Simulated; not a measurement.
# SiICl₂ radical: a spread of methods and bases

How do the results and run time of SiICl₂ radical respond when the settings are drawn wide?

The runs use an electronic-structure code, Gaussian basis; the settings change from run to run.

1 further run of the same task is left out (for a known fault of the program). Runs told in other sessions of the task aren't counted.

## 1. The molecule

The structure was relaxed beforehand with PBE0-D4 in a triple-zeta def2 set. I takes a core potential in def2 sets; no spin-orbit term is included.

SMILES `Cl[Si](Cl)I`, 4 atoms, charge 0, spin multiplicity 2.

Atoms are counted from 1 here; the program's logs count them from 0.

Bond lengths: Cl1–Si2 2.047 Å, Si2–Cl3 2.047 Å, Si2–I4 2.437 Å. Angles: Cl1–Si2–Cl3 108.4°, Cl1–Si2–I4 110.5°, Cl3–Si2–I4 110.5°.

As a file:

```xyz
4

Cl   -0.6003   -0.3341    1.8514
Si   -0.1465   -0.5146   -0.1369
Cl    1.8908   -0.5569   -0.3352
I    -1.0885    1.3453   -1.3996
```

## 2. B97/ANO-RCC-VTZP

Set apart from the defaults: charge -1, multiplicity 1, atoms shaken by 0.08 Å.

Input file in.yaml:

```yaml
crystal:
  periodic: [false, false, false]
  atoms:
    - {symbol: Cl, position_ang: [-0.550359, -0.277181, 1.797310]}
    - {symbol: Si, position_ang: [-0.044752, -0.560428, -0.216207]}
    - {symbol: Cl, position_ang: [1.842111, -0.592405, -0.421134]}
    - {symbol: I, position_ang: [-1.193331, 1.360281, -1.382549]}
basis:
  gaussian: {orbitals: ANO-RCC-VTZP}
total_charge: -1
hamiltonian: {xc: {name: B97}}
output: {forces: true}
```

On the command line:

```bash
$ dft run in.yaml --threads 4 --pin off --events-out ev --progress --plain --max-ram 10444MiB
```

What it wrote:

```text
Functional definition: B97
  name "B97"
  cite "Becke, J. Chem. Phys. 107, 8554 (1997) doi:10.1063/1.475007"
  parameter cx = 0.1943
  parameter cx0 = 0.8094
  parameter cx1 = 0.5073
  parameter cx2 = 0.7481
  parameter css0 = 0.1737
  parameter css1 = 2.3487
  parameter css2 = -2.4868
  parameter cos0 = 0.9454
  parameter cos1 = 0.7471
  parameter cos2 = -4.5961
  exchange = spin_sum(e_x_unif_s*poly(b97_u_x, cx0, cx1, cx2)) + cx*exact_x
  correlation = spin_sum(e_c_pw_same_spin*poly(b97_u_same, css0, css1, css2))
      + integral(e_c_pw_opposite_spin*poly(b97_u_opposite, cos0, cos1, cos2))
1219 factors; integrals over basis functions are off by at most 8.7e-4 eV
mean field evaluation 1: about -226640.4134 eV, gradient 1.2e1 eV
mean field evaluation 2: about -226640.3453 eV, gradient 1.5e1 eV
mean field evaluation 4: about -226640.8421 eV, gradient 8.9e-1 eV
mean field evaluation 8: about -226640.8725 eV, gradient 6.9e-2 eV
mean field evaluation 16: about -226640.8725 eV, gradient 3.4e-5 eV
mean field -226640.87250676 eV, -8328.8984419224 hartree, gradient 7.3e-6 eV, S^2 0.000000; 0 other end points of the search recorded, 0 dependent functions left out
the calculation of the forces begins
reference -226640.87253791 eV, -8328.8984430671 hartree; 51, 51 occupied and 119, 119 virtual orbitals, 1219 factors
Total energy: -226640.87253791 eV, -8328.8984430671 hartree
Relativity: scalar
Atom 0 at    -0.550359    -0.277181     1.797310 Å, force     0.126008     0.718872     1.673647 eV/Å
Atom 1 at    -0.044752    -0.560428    -0.216207 Å, force    -5.899472    -3.079469    -0.906468 eV/Å
Atom 2 at     1.842111    -0.592405    -0.421134 Å, force     6.038327     0.793519    -0.233816 eV/Å
Atom 3 at    -1.193331     1.360281    -1.382549 Å, force    -0.264862     1.567079    -0.533363 eV/Å
Dipole moment:     0.067934     0.363366    -0.253253 e Å
```

Wall time 6.5 s (4 threads of AMD EPYC 9R45, shared host); peak memory 0.61 GiB.

Largest force 6.716 eV/Å.

## 3. wB97X/def2-SVP

Set apart from the defaults: atoms shaken by 0.08 Å.

Input file in.yaml:

```yaml
crystal:
  periodic: [false, false, false]
  atoms:
    - {symbol: Cl, position_ang: [-0.720309, -0.271084, 1.815966]}
    - {symbol: Si, position_ang: [-0.091521, -0.585149, -0.301810]}
    - {symbol: Cl, position_ang: [1.934029, -0.549135, -0.379948]}
    - {symbol: I, position_ang: [-1.131464, 1.314462, -1.470677]}
basis:
  gaussian: {orbitals: def2-SVP}
magnetization: {spin_polarized: true, initial_magnetization: 1}
hamiltonian: {xc: {name: wB97X}}
```

The command is unchanged.

What it wrote, shortened:

```text
Functional definition: wB97X
  name "wB97X"
  cite "Chai & Head-Gordon, J. Chem. Phys. 128, 084106 (2008) doi:10.1063/1.2834918"
  cite "Becke, J. Chem. Phys. 107, 8554 (1997) doi:10.1063/1.475007"
[...]
  # The coefficients of nought are those of the uniform gas.
[...]
      + exact_x_lr(omega)
[...]
      + integral(e_c_pw_opposite_spin*poly(b97_u_opposite, 1, cos1, cos2, cos3, cos4))
819 factors; integrals over basis functions are off by at most 1.1e-3 eV
204 factors; integrals over basis functions are off by at most 1.2e-5 eV
[...]
mean field -41016.61945926 eV, -1507.3329630645 hartree, gradient 3.4e-5 eV, S^2 0.755537; 0 other end points of the search recorded, 0 dependent functions left out
reference -41016.61944013 eV, -1507.3329623615 hartree; 37, 36 occupied and 43, 44 virtual orbitals, 819 factors
Total energy: -41016.61944013 eV, -1507.3329623615 hartree
```

Wall time 1.4 s (4 threads of AMD EPYC 9R45, shared host).

⟨S²⟩ 0.756.

## 4. PBE/def2-SVPD

This run has charge +1, multiplicity 1, atoms shaken by 0.15 Å, D4 dispersion.

Input file in.yaml:

```yaml
crystal:
  periodic: [false, false, false]
  atoms:
    - {symbol: Cl, position_ang: [-0.422270, 0.006734, 1.929563]}
    - {symbol: Si, position_ang: [-0.055544, -0.479473, -0.284325]}
    - {symbol: Cl, position_ang: [1.890680, -0.305118, -0.450491]}
    - {symbol: I, position_ang: [-1.197207, 1.273598, -1.425081]}
basis:
  gaussian: {orbitals: def2-SVPD}
total_charge: 1
hamiltonian: {xc: {name: PBE}, dispersion: d4}
output: {forces: true}
```

Same command.

What it wrote, shortened:

```text
Functional definition: PBE
  name "PBE"
  cite "Perdew, Burke & Ernzerhof, Phys. Rev. Lett. 77, 3865 (1996) doi:10.1103/PhysRevLett.77.3865"
  parent pbe
[...]
1161 factors; their error is unknown
[...]
mean field -40992.49240967 eV, -1506.4463103461 hartree, gradient 1.1e-5 eV, S^2 0.000000; 3 other end points of the search recorded, 0 dependent functions left out
[...]
reference -40992.49246787 eV, -1506.4463124847 hartree; 36, 36 occupied and 77, 77 virtual orbitals, 1161 factors
Total energy: -40992.68695324 eV, -1506.4534596906 hartree
Atom 0 at    -0.422270     0.006734     1.929563 Å, force     0.108770    -1.232282    -2.373975 eV/Å
Atom 1 at    -0.055544    -0.479473    -0.284325 Å, force    -1.148202     2.418587     3.337816 eV/Å
Atom 2 at     1.890680    -0.305118    -0.450491 Å, force     1.475583    -0.732123    -0.478588 eV/Å
Atom 3 at    -1.197207     1.273598    -1.425081 Å, force    -0.436151    -0.454182    -0.485253 eV/Å
Dipole moment:     0.166278    -0.396862    -0.156526 e Å
```

Run time: 0.6 s. Hardware: 4 threads of AMD EPYC 9R45, shared host.

Largest force 4.279 eV/Å.

## 5. B97M-V/def2-mTZVPP

This run has restricted open-shell orbitals, a grid of angular degree 11.

Input file in.yaml:

```yaml
crystal:
  periodic: [false, false, false]
  atoms:
    - {symbol: Cl, position_ang: [-0.600282, -0.334081, 1.851372]}
    - {symbol: Si, position_ang: [-0.146477, -0.514635, -0.136859]}
    - {symbol: Cl, position_ang: [1.890796, -0.556855, -0.335200]}
    - {symbol: I, position_ang: [-1.088537, 1.345269, -1.399614]}
basis:
  gaussian: {orbitals: def2-mTZVPP, final_grid: {core_spheres: 5, valence_spheres: 4, degree: 11}}
magnetization: {spin_polarized: false, initial_magnetization: 1}
hamiltonian: {xc: {name: B97M-V}}
output: {forces: true}
```

Same command.

What it wrote, shortened:

```text
Functional definition: B97M-V
  name "B97M-V"
  cite "Mardirossian & Head-Gordon, J. Chem. Phys. 142, 074111 (2015) doi:10.1063/1.4907719"
  cite "Becke, J. Chem. Phys. 107, 8554 (1997) doi:10.1063/1.475007"
  cite "Vydrov & Van Voorhis, J. Chem. Phys. 133, 244103 (2010) doi:10.1063/1.3521275"
  # Of w^i u^j: cxij and so on, Table III.
[...]
  gx(w, u) = cx00 + cx01*u + cx02*u^2 + (cx10 + cx11*u)*w
  gss(w, u) = css00 + css02*u^2 + css10*w + (css32*w^3 + css42*w^4)*u^2
  gos(w, u) = cos00 + cos01*u + cos03*u^3 + cos10*w + cos32*w^3*u^2
[...]
      + integral(e_c_pw_mod_opposite_spin*gos(b97_w_opposite, b97_u_opposite)) + vv10(b, c)
1081 factors; their error is unknown
[...]
mean field -41016.25681926 eV, -1507.3196362906 hartree, gradient 2.6e-5 eV, S^2 0.750000; 0 other end points of the search recorded, 0 dependent functions left out
[...]
reference -41016.25687672 eV, -1507.3196384019 hartree; 37, 36 occupied and 80, 81 virtual orbitals, 1081 factors
Total energy: -41016.25687672 eV, -1507.3196384019 hartree
Atom 0 at    -0.600282    -0.334081     1.851372 Å, force    -0.118160     0.074949     0.197783 eV/Å
Atom 1 at    -0.146477    -0.514635    -0.136859 Å, force    -0.013174    -0.383432     0.024057 eV/Å
Atom 2 at     1.890796    -0.556855    -0.335200 Å, force     0.217489     0.044932    -0.096836 eV/Å
Atom 3 at    -1.088537     1.345269    -1.399614 Å, force    -0.086155     0.263552    -0.125005 eV/Å
Dipole moment:    -0.083084    -0.026827    -0.091921 e Å
```

Wall time 1.1 s (4 threads of AMD EPYC 9R45, shared host).

Largest force 0.384 eV/Å, dipole 0.61 D.

## 6. BHLYP/def2-TZVPD

This run has density fitting with def2-universal-jkfit, finite nuclei, D3(BJ) with three-body dispersion.

Input file in.yaml:

```yaml
crystal:
  periodic: [false, false, false]
  atoms:
    - {symbol: Cl, position_ang: [-0.600282, -0.334081, 1.851372]}
    - {symbol: Si, position_ang: [-0.146477, -0.514635, -0.136859]}
    - {symbol: Cl, position_ang: [1.890796, -0.556855, -0.335200]}
    - {symbol: I, position_ang: [-1.088537, 1.345269, -1.399614]}
basis:
  gaussian: {orbitals: def2-TZVPD, fitting: {mean_field: def2-universal-jkfit}, nuclear_model: gaussian}
magnetization: {spin_polarized: true, initial_magnetization: 1}
hamiltonian: {xc: {name: BHLYP}, dispersion: d3bjatm}
```

Same command.

What it wrote:

```text
Functional definition: BHLYP
  name "BHLYP"
  cite "Becke, J. Chem. Phys. 98, 1372 (1993) doi:10.1063/1.464304"
  cite "Becke, Phys. Rev. A 38, 3098 (1988) doi:10.1103/PhysRevA.38.3098"
  cite "Lee, Yang & Parr, Phys. Rev. B 37, 785 (1988) doi:10.1103/PhysRevB.37.785"
  parameter a = 0.5
  exchange = (1 - a)*b88_x + a*exact_x
  correlation = lyp_c
602 factors; integrals over basis functions are off by at most 5.5e-1 eV
mean field evaluation 1: about -41025.5655 eV, gradient 1.1e1 eV
mean field evaluation 2: about -41025.8510 eV, gradient 1.0e1 eV
mean field evaluation 4: about -41026.3603 eV, gradient 8.7e-1 eV
mean field evaluation 8: about -41026.3685 eV, gradient 3.9e-2 eV
mean field evaluation 16: about -41026.3686 eV, gradient 8.6e-5 eV
mean field -41026.36856889 eV, -1507.6912362352 hartree, gradient 8.6e-5 eV, S^2 0.755401; 0 other end points of the search recorded, 0 dependent functions left out
reference -41026.36875189 eV, -1507.6912429606 hartree; 37, 36 occupied and 157, 158 virtual orbitals, 602 factors
Total energy: -41026.72104608 eV, -1507.7041895330 hartree
```

Wall time 1.4 s (4 threads of AMD EPYC 9R45, shared host).

⟨S²⟩ 0.755.

## 7. wB97X/def2-mTZVP

This run has density fitting with def2-universal-jkfit, relativity set to none.

in.yaml: that of step 6 with these lines changed.

```diff
@@ -8,4 +8,5 @@
 basis:
-  gaussian: {orbitals: def2-TZVPD, fitting: {mean_field: def2-universal-jkfit}, nuclear_model: gaussian}
+  gaussian: {orbitals: def2-mTZVP, fitting: {mean_field: def2-universal-jkfit}}
 magnetization: {spin_polarized: true, initial_magnetization: 1}
-hamiltonian: {xc: {name: BHLYP}, dispersion: d3bjatm}
+hamiltonian: {xc: {name: wB97X}, pseudopotentials: {relativity: none}}
+output: {forces: true}
```

The command is unchanged.

What it wrote, shortened:

```text
Functional definition: wB97X
  name "wB97X"
  cite "Chai & Head-Gordon, J. Chem. Phys. 128, 084106 (2008) doi:10.1063/1.2834918"
  cite "Becke, J. Chem. Phys. 107, 8554 (1997) doi:10.1063/1.475007"
[...]
  # The coefficients of nought are those of the uniform gas.
[...]
      + exact_x_lr(omega)
[...]
      + integral(e_c_pw_opposite_spin*poly(b97_u_opposite, 1, cos1, cos2, cos3, cos4))
602 factors; integrals over basis functions are off by at most 4.7e-2 eV
602 factors; integrals over basis functions are off by at most 3.4e-7 eV
[...]
mean field -41025.46472128 eV, -1507.6580204484 hartree, gradient 9.0e-5 eV, S^2 0.754629; 0 other end points of the search recorded, 0 dependent functions left out
[...]
reference -41025.46469506 eV, -1507.6580194846 hartree; 37, 36 occupied and 65, 66 virtual orbitals, 602 factors
Total energy: -41025.46469506 eV, -1507.6580194846 hartree
Atom 0 at    -0.600282    -0.334081     1.851372 Å, force    -0.019991     0.010289     0.119735 eV/Å
Atom 1 at    -0.146477    -0.514635    -0.136859 Å, force    -0.065466    -0.078663    -0.066569 eV/Å
Atom 2 at     1.890796    -0.556855    -0.335200 Å, force     0.121716    -0.002384    -0.004650 eV/Å
Atom 3 at    -1.088537     1.345269    -1.399614 Å, force    -0.036258     0.070758    -0.048516 eV/Å
Dipole moment:    -0.129741    -0.039381    -0.143797 e Å
```

Wall time 1.5 s (4 threads of AMD EPYC 9R45, shared host).

Largest force 0.122 eV/Å, dipole 0.95 D, ⟨S²⟩ 0.755.

## 8. BLYP/x2c-TZVPPall

in.yaml: that of step 7 with these lines changed.

```diff
@@ -8,5 +8,5 @@
 basis:
-  gaussian: {orbitals: def2-mTZVP, fitting: {mean_field: def2-universal-jkfit}}
+  gaussian: {orbitals: x2c-TZVPPall}
 magnetization: {spin_polarized: true, initial_magnetization: 1}
-hamiltonian: {xc: {name: wB97X}, pseudopotentials: {relativity: none}}
+hamiltonian: {xc: {name: BLYP}}
 output: {forces: true}
```

Launched as before.

What it wrote, shortened:

```text
Functional definition: BLYP
  name "BLYP"
  cite "Becke, Phys. Rev. A 38, 3098 (1988) doi:10.1103/PhysRevA.38.3098"
  cite "Lee, Yang & Parr, Phys. Rev. B 37, 785 (1988) doi:10.1103/PhysRevB.37.785"
[...]
1387 factors; their error is unknown
[...]
mean field -226657.61809933 eV, -8329.5138310987 hartree, gradient 5.0e-5 eV, S^2 0.751936; 0 other end points of the search recorded, 0 dependent functions left out
[...]
reference -226657.61840959 eV, -8329.5138425007 hartree; 51, 50 occupied and 135, 136 virtual orbitals, 1387 factors
Total energy: -226657.61840959 eV, -8329.5138425007 hartree
Relativity: scalar
Atom 0 at    -0.600282    -0.334081     1.851372 Å, force    -0.178707     0.030069     0.731527 eV/Å
Atom 1 at    -0.146477    -0.514635    -0.136859 Å, force    -0.276890    -0.492560    -0.265267 eV/Å
Atom 2 at     1.890796    -0.556855    -0.335200 Å, force     0.747376    -0.052751    -0.081352 eV/Å
Atom 3 at    -1.088537     1.345269    -1.399614 Å, force    -0.291779     0.515242    -0.384908 eV/Å
Dipole moment:    -0.070198    -0.014901    -0.078455 e Å
```

Run time: 1.1 s. Hardware: 4 threads of AMD EPYC 9R45, shared host.

Largest force 0.754 eV/Å, dipole 0.51 D, ⟨S²⟩ 0.752.

## 9. B3LYP5/ANO-RCC-VTZP

Options: atoms shaken by 0.15 Å.

Input file in.yaml:

```yaml
crystal:
  periodic: [false, false, false]
  atoms:
    - {symbol: Cl, position_ang: [-0.446037, -0.317585, 1.985250]}
    - {symbol: Si, position_ang: [0.042011, -0.388007, -0.109228]}
    - {symbol: Cl, position_ang: [2.258469, -0.698927, -0.615716]}
    - {symbol: I, position_ang: [-1.137188, 1.327613, -1.488850]}
basis:
  gaussian: {orbitals: ANO-RCC-VTZP}
magnetization: {spin_polarized: true, initial_magnetization: 1}
hamiltonian: {xc: {name: B3LYP5}}
output: {forces: true}
```

The command is unchanged.

What it wrote, shortened:

```text
Functional definition: B3LYP5
  name "B3LYP5"
  cite "Stephens, Devlin, Chabalowski & Frisch, J. Phys. Chem. 98, 11623 (1994) doi:10.1021/j100096a001"
  cite "Becke, Phys. Rev. A 38, 3098 (1988) doi:10.1103/PhysRevA.38.3098"
  cite "Lee, Yang & Parr, Phys. Rev. B 37, 785 (1988) doi:10.1103/PhysRevB.37.785"
  cite "Vosko, Wilk & Nusair, Can. J. Phys. 58, 1200 (1980) doi:10.1139/p80-159"
[...]
1222 factors; integrals over basis functions are off by at most 7.7e-4 eV
[...]
mean field -226639.33770562 eV, -8328.8420390208 hartree, gradient 1.2e-5 eV, S^2 0.754746; 0 other end points of the search recorded, 0 dependent functions left out
[...]
reference -226639.33796321 eV, -8328.8420484872 hartree; 51, 50 occupied and 119, 120 virtual orbitals, 1222 factors
Total energy: -226639.33796321 eV, -8328.8420484872 hartree
Relativity: scalar
Atom 0 at    -0.446037    -0.317585     1.985250 Å, force     0.484335     0.202973    -1.031775 eV/Å
Atom 1 at     0.042011    -0.388007    -0.109228 Å, force     1.075679    -0.711812     0.156696 eV/Å
Atom 2 at     2.258469    -0.698927    -0.615716 Å, force    -1.840969     0.526436     0.614780 eV/Å
Atom 3 at    -1.137188     1.327613    -1.488850 Å, force     0.280956    -0.017598     0.260299 eV/Å
Dipole moment:    -0.293459     0.071370    -0.096934 e Å
```

Run time: 5.5 s. Hardware: 4 threads of AMD EPYC 9R45, shared host; peak memory 0.81 GiB.

Largest force 2.011 eV/Å, dipole 1.52 D, ⟨S²⟩ 0.755.

## 10. B97M-V/ANO-RCC-VTZP

Set apart from the defaults: restricted open-shell orbitals, finite nuclei.

Input file in.yaml:

```yaml
crystal:
  periodic: [false, false, false]
  atoms:
    - {symbol: Cl, position_ang: [-0.600282, -0.334081, 1.851372]}
    - {symbol: Si, position_ang: [-0.146477, -0.514635, -0.136859]}
    - {symbol: Cl, position_ang: [1.890796, -0.556855, -0.335200]}
    - {symbol: I, position_ang: [-1.088537, 1.345269, -1.399614]}
basis:
  gaussian: {orbitals: ANO-RCC-VTZP, nuclear_model: gaussian}
magnetization: {spin_polarized: false, initial_magnetization: 1}
hamiltonian: {xc: {name: B97M-V}}
output: {forces: true}
```

The command is unchanged.

What it wrote, shortened:

```text
Functional definition: B97M-V
  name "B97M-V"
  cite "Mardirossian & Head-Gordon, J. Chem. Phys. 142, 074111 (2015) doi:10.1063/1.4907719"
  cite "Becke, J. Chem. Phys. 107, 8554 (1997) doi:10.1063/1.475007"
  cite "Vydrov & Van Voorhis, J. Chem. Phys. 133, 244103 (2010) doi:10.1063/1.3521275"
  # Of w^i u^j: cxij and so on, Table III.
[...]
  gx(w, u) = cx00 + cx01*u + cx02*u^2 + (cx10 + cx11*u)*w
  gss(w, u) = css00 + css02*u^2 + css10*w + (css32*w^3 + css42*w^4)*u^2
  gos(w, u) = cos00 + cos01*u + cos03*u^3 + cos10*w + cos32*w^3*u^2
[...]
      + integral(e_c_pw_mod_opposite_spin*gos(b97_w_opposite, b97_u_opposite)) + vv10(b, c)
1593 factors; their error is unknown
[...]
mean field -226595.73311195 eV, -8327.2395997598 hartree, gradient 2.3e-5 eV, S^2 0.750000; 0 other end points of the search recorded, 0 dependent functions left out
[...]
reference -226595.73319176 eV, -8327.2396026928 hartree; 51, 50 occupied and 119, 120 virtual orbitals, 1593 factors
Total energy: -226595.73319176 eV, -8327.2396026928 hartree
Relativity: scalar
Atom 0 at    -0.600282    -0.334081     1.851372 Å, force    -0.008698     0.013940     0.097845 eV/Å
Atom 1 at    -0.146477    -0.514635    -0.136859 Å, force    -0.036116    -0.134052    -0.027488 eV/Å
Atom 2 at     1.890796    -0.556855    -0.335200 Å, force     0.099069     0.004302     0.003252 eV/Å
Atom 3 at    -1.088537     1.345269    -1.399614 Å, force    -0.054255     0.115810    -0.073610 eV/Å
Dipole moment:    -0.083283    -0.030169    -0.091808 e Å
```

Run time: 7 s. Hardware: 4 threads of AMD EPYC 9R45, shared host; peak memory 0.73 GiB.

Largest force 0.148 eV/Å, dipole 0.61 D.

## 11. All runs side by side

```
              level  charge  multiplicity  geometry  functions  energy (eV)   time
   B97/ANO-RCC-VTZP      -1             1    shaken        170  -226640.873  6.5 s
     wB97X/def2-SVP       0             2    shaken         80   -41016.619  1.4 s
      PBE/def2-SVPD       1             1    shaken        113   -40992.687  0.6 s
 B97M-V/def2-mTZVPP       0             2   relaxed        117   -41016.257  1.1 s
   BHLYP/def2-TZVPD       0             2   relaxed        194   -41026.721  1.4 s
   wB97X/def2-mTZVP       0             2   relaxed        102   -41025.465  1.5 s
  BLYP/x2c-TZVPPall       0             2   relaxed        186  -226657.618  1.1 s
B3LYP5/ANO-RCC-VTZP       0             2    shaken        170  -226639.338  5.5 s
B97M-V/ANO-RCC-VTZP       0             2   relaxed        170  -226595.733    7 s
```

## 12. Outcome

| quantity | value |
| --- | --- |
| runs | 9 |
| quickest | PBE/def2-SVPD, 0.6 s |
| slowest | B97M-V/ANO-RCC-VTZP, 7 s |
| spread of total energies, same state and geometry | 185641.4 eV |
| dipole, same state and geometry | 0.51 to 0.95 D |

What this shows: B97M-V/ANO-RCC-VTZP took 12 times as long as PBE/def2-SVPD. The jobs differ in tasks and options as well as level. The totals spread over 185641 eV; they can't be compared across methods or bases. Some of these runs are scalar-relativistic and others not, which shifts the totals of all-electron atoms past neon by several eV an atom and more; core potentials, where a basis has them, take the core out of the total altogether. At the PBE0-D4/def2-TZVP geometry and in the same state, the sound runs without point charges leave forces up to 0.75 eV/Å (BLYP/x2c-TZVPPall), against 2.0 eV/Å where the atoms were moved. At that geometry and state the dipole changes by 86 % between the lowest and highest value.
